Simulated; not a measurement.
# C₇H₇ radical: single points with varied inputs, part 2 of 2

Gaussian basis; the settings change from run to run.

**7. PBE-QIDH/cc-pVTZ**

Options: a grid of angular degree 47, the search for lower states set to off.

The input, in.yaml:

```yaml
crystal:
  periodic: [false, false, false]
  atoms:
    - {symbol: C, position_ang: [-0.002145, -1.388164, 1.851363]}
    - {symbol: C, position_ang: [-0.000886, -0.548339, 0.731274]}
    - {symbol: C, position_ang: [0.765999, -0.856428, -0.418920]}
    - {symbol: C, position_ang: [0.763686, -0.026731, -1.518043]}
    - {symbol: C, position_ang: [0.001810, 1.139959, -1.520281]}
    - {symbol: C, position_ang: [-0.761463, 1.465555, -0.400895]}
    - {symbol: C, position_ang: [-0.766406, 0.642957, 0.703542]}
    - {symbol: H, position_ang: [-0.590340, -1.147339, 2.727613]}
    - {symbol: H, position_ang: [0.585073, -2.297407, 1.866608]}
    - {symbol: H, position_ang: [1.360722, -1.763644, -0.421779]}
    - {symbol: H, position_ang: [1.358876, -0.283536, -2.387195]}
    - {symbol: H, position_ang: [0.002894, 1.790004, -2.387130]}
    - {symbol: H, position_ang: [-1.355652, 2.372507, -0.398844]}
    - {symbol: H, position_ang: [-1.362178, 0.900587, 1.572696]}
basis:
  gaussian: {orbitals: cc-pVTZ, final_grid: {core_spheres: 20, valence_spheres: 16, degree: 47}}
magnetization: {spin_polarized: true, initial_magnetization: 1}
hamiltonian: {xc: {name: PBE-QIDH}}
scf: {lower_state_search: off}
output: {forces: true}
```

Run with:

```bash
> dft run in.yaml --threads 2 --pin off --events-out ev --progress --plain --max-ram 32768MiB --backend cuda --devices 0, --max-vram 18GiB
```

Output:

```text
Functional definition: PBE-QIDH
  name "PBE-QIDH"
  cite "Brémond, Sancho-García, Pérez-Jiménez & Adamo, J. Chem. Phys. 141, 031101 (2014) doi:10.1063/1.4890314"
  cite "Perdew, Burke & Ernzerhof, Phys. Rev. Lett. 77, 3865 (1996) doi:10.1103/PhysRevLett.77.3865"
  parameter a = 3^(-1/3)
  parameter c = 1/3
  exchange = (1 - a)*pbe_x + a*exact_x
  correlation = (1 - c)*pbe_c + c*(mp2_os + mp2_ss)
these checks for a lower state are left out or cut short: starts, cluster_reference, orbital_swaps, neighbouring_geometries, increment
1768 factors; integrals over basis functions are off by at most 1.1e-3 eV
mean field evaluation 1: about -7347.8630 eV, gradient 3.0e1 eV
mean field evaluation 2: about -7348.2164 eV, gradient 2.9e1 eV
mean field evaluation 4: about -7352.8137 eV, gradient 3.8e0 eV
mean field evaluation 8: about -7352.9704 eV, gradient 9.6e-1 eV
mean field evaluation 16: about -7353.0326 eV, gradient 2.8e-2 eV
mean field evaluation 32: about -7353.0327 eV, gradient 4.0e-6 eV
mean field -7353.03266586 eV, -270.2189664059 hartree, gradient 4.0e-6 eV, S^2 0.979507; 0 other end points of the search recorded, 0 dependent functions left out
7 core orbitals not correlated: weight in the atoms' cores, before any rotation towards them, 1.000 or more for the frozen orbitals, at most 0.000 for the correlated occupied ones
reference -7353.03267850 eV, -270.2189668703 hartree; 18, 17 occupied and 283, 284 virtual orbitals, 1768 factors
second order -32.77940684 eV of doubles, -0.00000000 eV of singles
the calculation of the forces begins
Total energy: -7363.95914744 eV, -270.6205071978 hartree
Atom 0 at    -0.002145    -1.388164     1.851363 Å, force    -0.000321    -0.170705     0.227703 eV/Å
Atom 1 at    -0.000886    -0.548339     0.731274 Å, force     0.000575     0.303499    -0.404688 eV/Å
Atom 2 at     0.765999    -0.856428    -0.418920 Å, force    -0.105240     0.106146     0.072746 eV/Å
Atom 3 at     0.763686    -0.026731    -1.518043 Å, force    -0.075450     0.036225     0.105499 eV/Å
Atom 4 at     0.001810     1.139959    -1.520281 Å, force    -0.000179    -0.077098     0.102684 eV/Å
Atom 5 at    -0.761463     1.465555    -0.400895 Å, force     0.075414    -0.111341    -0.005032 eV/Å
Atom 6 at    -0.766406     0.642957     0.703542 Å, force     0.105179    -0.099767    -0.081334 eV/Å
Atom 7 at    -0.590340    -1.147339     2.727613 Å, force     0.102225    -0.033070    -0.164036 eV/Å
Atom 8 at     0.585073    -2.297407     1.866608 Å, force    -0.102039     0.166747    -0.014343 eV/Å
Atom 9 at     1.360722    -1.763644    -0.421779 Å, force    -0.098669     0.151508    -0.000857 eV/Å
Atom 10 at     1.358876    -0.283536    -2.387195 Å, force    -0.103573     0.043444     0.153078 eV/Å
Atom 11 at     0.002894     1.790004    -2.387130 Å, force    -0.000289    -0.114628     0.152726 eV/Å
Atom 12 at    -1.355652     2.372507    -0.398844 Å, force     0.103502    -0.159188     0.001396 eV/Å
Atom 13 at    -1.362178     0.900587     1.572696 Å, force     0.098867    -0.041773    -0.145542 eV/Å
Dipole moment:     0.000021     0.006801    -0.009057 e Å
Checks for a lower state left out: starts, cluster_reference, orbital_swaps, neighbouring_geometries, increment
```

It took 23 s on 1 × H100 (card shared with other runs) with 2 threads of AMD EPYC 7R13, shared host; peak host memory 1.8 GiB.

Largest force 0.506 eV/Å, dipole 0.05 D, ⟨S²⟩ 0.980. The spin excess of 0.23 shows a contaminated determinant.

**8. B97M-V/def2-TZVPP**

This run has coordinates scaled by 1.25.

The input, in.yaml:

```yaml
crystal:
  periodic: [false, false, false]
  atoms:
    - {symbol: C, position_ang: [-0.002681, -1.735204, 2.314204]}
    - {symbol: C, position_ang: [-0.001107, -0.685424, 0.914093]}
    - {symbol: C, position_ang: [0.957499, -1.070536, -0.523650]}
    - {symbol: C, position_ang: [0.954607, -0.033414, -1.897554]}
    - {symbol: C, position_ang: [0.002262, 1.424949, -1.900352]}
    - {symbol: C, position_ang: [-0.951828, 1.831944, -0.501119]}
    - {symbol: C, position_ang: [-0.958008, 0.803696, 0.879428]}
    - {symbol: H, position_ang: [-0.737925, -1.434173, 3.409516]}
    - {symbol: H, position_ang: [0.731341, -2.871759, 2.333260]}
    - {symbol: H, position_ang: [1.700903, -2.204555, -0.527224]}
    - {symbol: H, position_ang: [1.698595, -0.354420, -2.983993]}
    - {symbol: H, position_ang: [0.003617, 2.237505, -2.983912]}
    - {symbol: H, position_ang: [-1.694565, 2.965634, -0.498554]}
    - {symbol: H, position_ang: [-1.702722, 1.125733, 1.965870]}
basis:
  gaussian: {orbitals: def2-TZVPP}
magnetization: {spin_polarized: true, initial_magnetization: 1}
hamiltonian: {xc: {name: B97M-V}}
```

The command is unchanged.

Output:

```text
Functional definition: B97M-V
  name "B97M-V"
  cite "Mardirossian & Head-Gordon, J. Chem. Phys. 142, 074111 (2015) doi:10.1063/1.4907719"
  cite "Becke, J. Chem. Phys. 107, 8554 (1997) doi:10.1063/1.475007"
  cite "Vydrov & Van Voorhis, J. Chem. Phys. 133, 244103 (2010) doi:10.1063/1.3521275"
  # Of w^i u^j: cxij and so on, Table III.
  parameter cx00 = 1.000
  parameter cx01 = 1.308
  parameter cx02 = 1.901
  parameter cx10 = 0.416
  parameter cx11 = 3.070
  parameter css00 = 1.000
  parameter css02 = -1.855
  parameter css10 = -5.668
  parameter css32 = -20.497
  parameter css42 = -20.364
  parameter cos00 = 1.000
  parameter cos01 = 1.573
  parameter cos03 = -6.298
  parameter cos10 = 2.535
  parameter cos32 = -6.427
  parameter b = 6.0
  parameter c = 0.01
  gx(w, u) = cx00 + cx01*u + cx02*u^2 + (cx10 + cx11*u)*w
  gss(w, u) = css00 + css02*u^2 + css10*w + (css32*w^3 + css42*w^4)*u^2
  gos(w, u) = cos00 + cos01*u + cos03*u^3 + cos10*w + cos32*w^3*u^2
  exchange = spin_sum(e_x_unif_s*gx(b97_w, b97_u_x))
  correlation = spin_sum(e_c_pw_mod_same_spin*gss(b97_w, b97_u_same))
      + integral(e_c_pw_mod_opposite_spin*gos(b97_w_opposite, b97_u_opposite)) + vv10(b, c)
1673 factors; their error is unknown
mean field evaluation 1: about -7350.9274 eV, gradient 3.1e1 eV
mean field evaluation 2: about -7340.4234 eV, gradient 5.1e1 eV
mean field evaluation 4: about -7356.9157 eV, gradient 6.9e0 eV
mean field evaluation 8: about -7357.2686 eV, gradient 9.7e-1 eV
mean field evaluation 16: about -7357.2829 eV, gradient 5.7e-2 eV
mean field evaluation 32: about -7355.7363 eV, gradient 6.0e0 eV
mean field -7357.28299255 eV, -270.3751630307 hartree, gradient 5.6e-5 eV, S^2 1.157074; 2 other end points of the search recorded, 0 dependent functions left out
reference -7357.28306798 eV, -270.3751658026 hartree; 25, 24 occupied and 290, 291 virtual orbitals, 1673 factors
Total energy: -7357.28306798 eV, -270.3751658026 hartree
```

It took 15 s on 1 × H100 (card shared with other runs) with 2 threads of AMD EPYC 7R13, shared host; peak host memory 1 GiB.

⟨S²⟩ 1.157. The spin excess of 0.41 shows a contaminated determinant.

**9. revPBE/def2-SVP**

This run has restricted open-shell orbitals, a grid of angular degree 23, D3(BJ) dispersion.

The input, in.yaml:

```yaml
crystal:
  periodic: [false, false, false]
  atoms:
    - {symbol: C, position_ang: [-0.002145, -1.388164, 1.851363]}
    - {symbol: C, position_ang: [-0.000886, -0.548339, 0.731274]}
    - {symbol: C, position_ang: [0.765999, -0.856428, -0.418920]}
    - {symbol: C, position_ang: [0.763686, -0.026731, -1.518043]}
    - {symbol: C, position_ang: [0.001810, 1.139959, -1.520281]}
    - {symbol: C, position_ang: [-0.761463, 1.465555, -0.400895]}
    - {symbol: C, position_ang: [-0.766406, 0.642957, 0.703542]}
    - {symbol: H, position_ang: [-0.590340, -1.147339, 2.727613]}
    - {symbol: H, position_ang: [0.585073, -2.297407, 1.866608]}
    - {symbol: H, position_ang: [1.360722, -1.763644, -0.421779]}
    - {symbol: H, position_ang: [1.358876, -0.283536, -2.387195]}
    - {symbol: H, position_ang: [0.002894, 1.790004, -2.387130]}
    - {symbol: H, position_ang: [-1.355652, 2.372507, -0.398844]}
    - {symbol: H, position_ang: [-1.362178, 0.900587, 1.572696]}
basis:
  gaussian: {orbitals: def2-SVP, final_grid: {core_spheres: 8, valence_spheres: 7, degree: 23}}
magnetization: {spin_polarized: false, initial_magnetization: 1}
hamiltonian: {xc: {name: revPBE}, dispersion: d3bj}
```

Run with:

```bash
> dft run in.yaml --threads 2 --pin off --events-out ev --progress --plain --max-ram 32768MiB --backend cpu
```

Output:

```text
Functional definition: revPBE
  name "revPBE"
  cite "Zhang & Yang, Phys. Rev. Lett. 80, 890 (1998) doi:10.1103/PhysRevLett.80.890"
  cite "Perdew, Burke & Ernzerhof, Phys. Rev. Lett. 77, 3865 (1996) doi:10.1103/PhysRevLett.77.3865"
  parameter kappa = 1.245
  parameter beta = 0.06672455060314922
  exchange = pbe_x(kappa = kappa, mu = beta*pi^2/3)
  correlation = pbe_c(beta = beta)
1512 factors; their error is unknown
mean field evaluation 1: about -7353.8015 eV, gradient 6.0e1 eV
mean field evaluation 2: about -7345.7510 eV, gradient 8.3e1 eV
mean field evaluation 4: about -7364.3323 eV, gradient 9.7e0 eV
mean field evaluation 8: about -7364.6699 eV, gradient 9.2e-2 eV
mean field evaluation 16: about -7364.5832 eV, gradient 3.0e-4 eV
mean field -7364.58323413 eV, -270.6434419604 hartree, gradient 1.3e-5 eV, S^2 0.750000; 0 other end points of the search recorded, 0 dependent functions left out
reference -7364.58330302 eV, -270.6434444921 hartree; 25, 24 occupied and 108, 109 virtual orbitals, 1512 factors
Total energy: -7365.53009590 eV, -270.6782384885 hartree
```

Wall time 2.3 s (2 threads of AMD EPYC 7R13, shared host).

**10. RPA/def2-mTZVP**

Set apart from the defaults: multiplicity 4, atoms shaken by 0.08 Å.

The input, in.yaml:

```yaml
crystal:
  periodic: [false, false, false]
  atoms:
    - {symbol: C, position_ang: [-0.044565, -1.369556, 1.833033]}
    - {symbol: C, position_ang: [-0.048983, -0.537305, 0.615711]}
    - {symbol: C, position_ang: [0.890263, -0.894119, -0.443540]}
    - {symbol: C, position_ang: [0.756448, -0.192102, -1.551065]}
    - {symbol: C, position_ang: [-0.088146, 1.048008, -1.575054]}
    - {symbol: C, position_ang: [-0.746113, 1.398513, -0.297444]}
    - {symbol: C, position_ang: [-0.786375, 0.579045, 0.667937]}
    - {symbol: H, position_ang: [-0.520780, -1.187758, 2.662388]}
    - {symbol: H, position_ang: [0.596781, -2.264281, 1.977920]}
    - {symbol: H, position_ang: [1.345207, -1.773349, -0.330999]}
    - {symbol: H, position_ang: [1.316739, -0.345285, -2.368270]}
    - {symbol: H, position_ang: [-0.008422, 1.830234, -2.389109]}
    - {symbol: H, position_ang: [-1.367478, 2.413966, -0.283242]}
    - {symbol: H, position_ang: [-1.362018, 0.852577, 1.662478]}
basis:
  gaussian: {orbitals: def2-mTZVP}
magnetization: {spin_polarized: true, initial_magnetization: 3}
hamiltonian: {xc: {name: PBE}}
correlation: {method: rpa}
```

The command is unchanged.

Output:

```text
Functional definition: PBE
  name "PBE"
  cite "Perdew, Burke & Ernzerhof, Phys. Rev. Lett. 77, 3865 (1996) doi:10.1103/PhysRevLett.77.3865"
  parent pbe
  parameter kappa = 0.804
  parameter beta = 0.06672455060314922
  exchange = pbe_x(kappa = kappa, mu = beta*pi^2/3)
  correlation = pbe_c(beta = beta)
1478 factors; integrals over basis functions are off by at most 1.2e-3 eV
mean field evaluation 1: about -7339.0718 eV, gradient 5.9e1 eV
mean field evaluation 2: about -7339.0408 eV, gradient 6.0e1 eV
mean field evaluation 4: about -7353.7856 eV, gradient 2.4e1 eV
mean field evaluation 8: about -7357.2333 eV, gradient 2.0e0 eV
mean field evaluation 16: about -7357.2476 eV, gradient 1.6e-2 eV
mean field evaluation 32: about -7355.3178 eV, gradient 1.2e1 eV
mean field evaluation 64: about -7357.2475 eV, gradient 1.1e-1 eV
mean field evaluation 96: about -7352.1111 eV, gradient 1.3e1 eV
mean field -7357.24760199 eV, -270.3738624517 hartree, gradient 3.2e-6 eV, S^2 3.761472; 8 other end points of the search recorded, 0 dependent functions left out
7 core orbitals not correlated: weight in the atoms' cores, before any rotation towards them, 1.000 or more for the frozen orbitals, at most 0.000 for the correlated occupied ones
reference -7317.44415472 eV, -268.9111127442 hartree; 19, 16 occupied and 128, 131 virtual orbitals, 1478 factors
Total energy: -7355.52235141 eV, -270.3104606622 hartree
```

Run time: 27 s. Hardware: 2 threads of AMD EPYC 7R13, shared host; peak memory 0.5 GiB.

⟨S²⟩ 3.761.

**11. The runs in one table**

| level | charge | multiplicity | geometry | functions | energy (eV) | time |
| --- | --- | --- | --- | --- | --- | --- |
| PBE0-DH/6-31++G** | 0 | 2 | shaken | 175 | -7345.895 | 73 s |
| revPBE0/def2-TZVP | 0 | 4 | relaxed | 259 | -7367.141 | 19 s |
| BLYP/def2-TZVP | -1 | 1 | relaxed | 259 | -7371.755 | 6.5 s |
| r2SCAN0/cc-pVTZ | 0 | 2 | relaxed | 308 | -7369.489 | 11 s |
| SVWN5/def2-TZVP | 0 | 2 | relaxed | 259 | -7306.228 | 6 s |
| PBE-QIDH/cc-pVTZ | 0 | 2 | relaxed | 308 | -7363.959 | 23 s |
| B97M-V/def2-TZVPP | 0 | 2 | scaled | 315 | -7357.283 | 15 s |
| revPBE/def2-SVP | 0 | 2 | relaxed | 133 | -7365.530 | 2.3 s |
| RPA/def2-mTZVP | 0 | 4 | shaken | 154 | -7355.522 | 27 s |

**12. Outcome**

What follows sums up all 2 parts.

| quantity | value |
| --- | --- |
| runs | 9 |
| quickest | revPBE/def2-SVP, 2.3 s |
| slowest | PBE0-DH/6-31++G**, 73 s |
| spread of total energies, same state and geometry | 63.3 eV |
| dipole, same state and geometry | 0.05 to 0.22 D |

In words: Run time spans a factor of 31, from revPBE/def2-SVP to PBE0-DH/6-31++G**. The jobs differ in tasks and options as well as level. Total energies at one charge and spin differ by 63 eV between levels, so only differences within one level mean anything. At the PBE0-D4/def2-TZVP geometry and in the same state, runs without warnings or point charges leave forces up to 0.77 eV/Å (SVWN5/def2-TZVP), against 47.8 eV/Å where the atoms were moved.
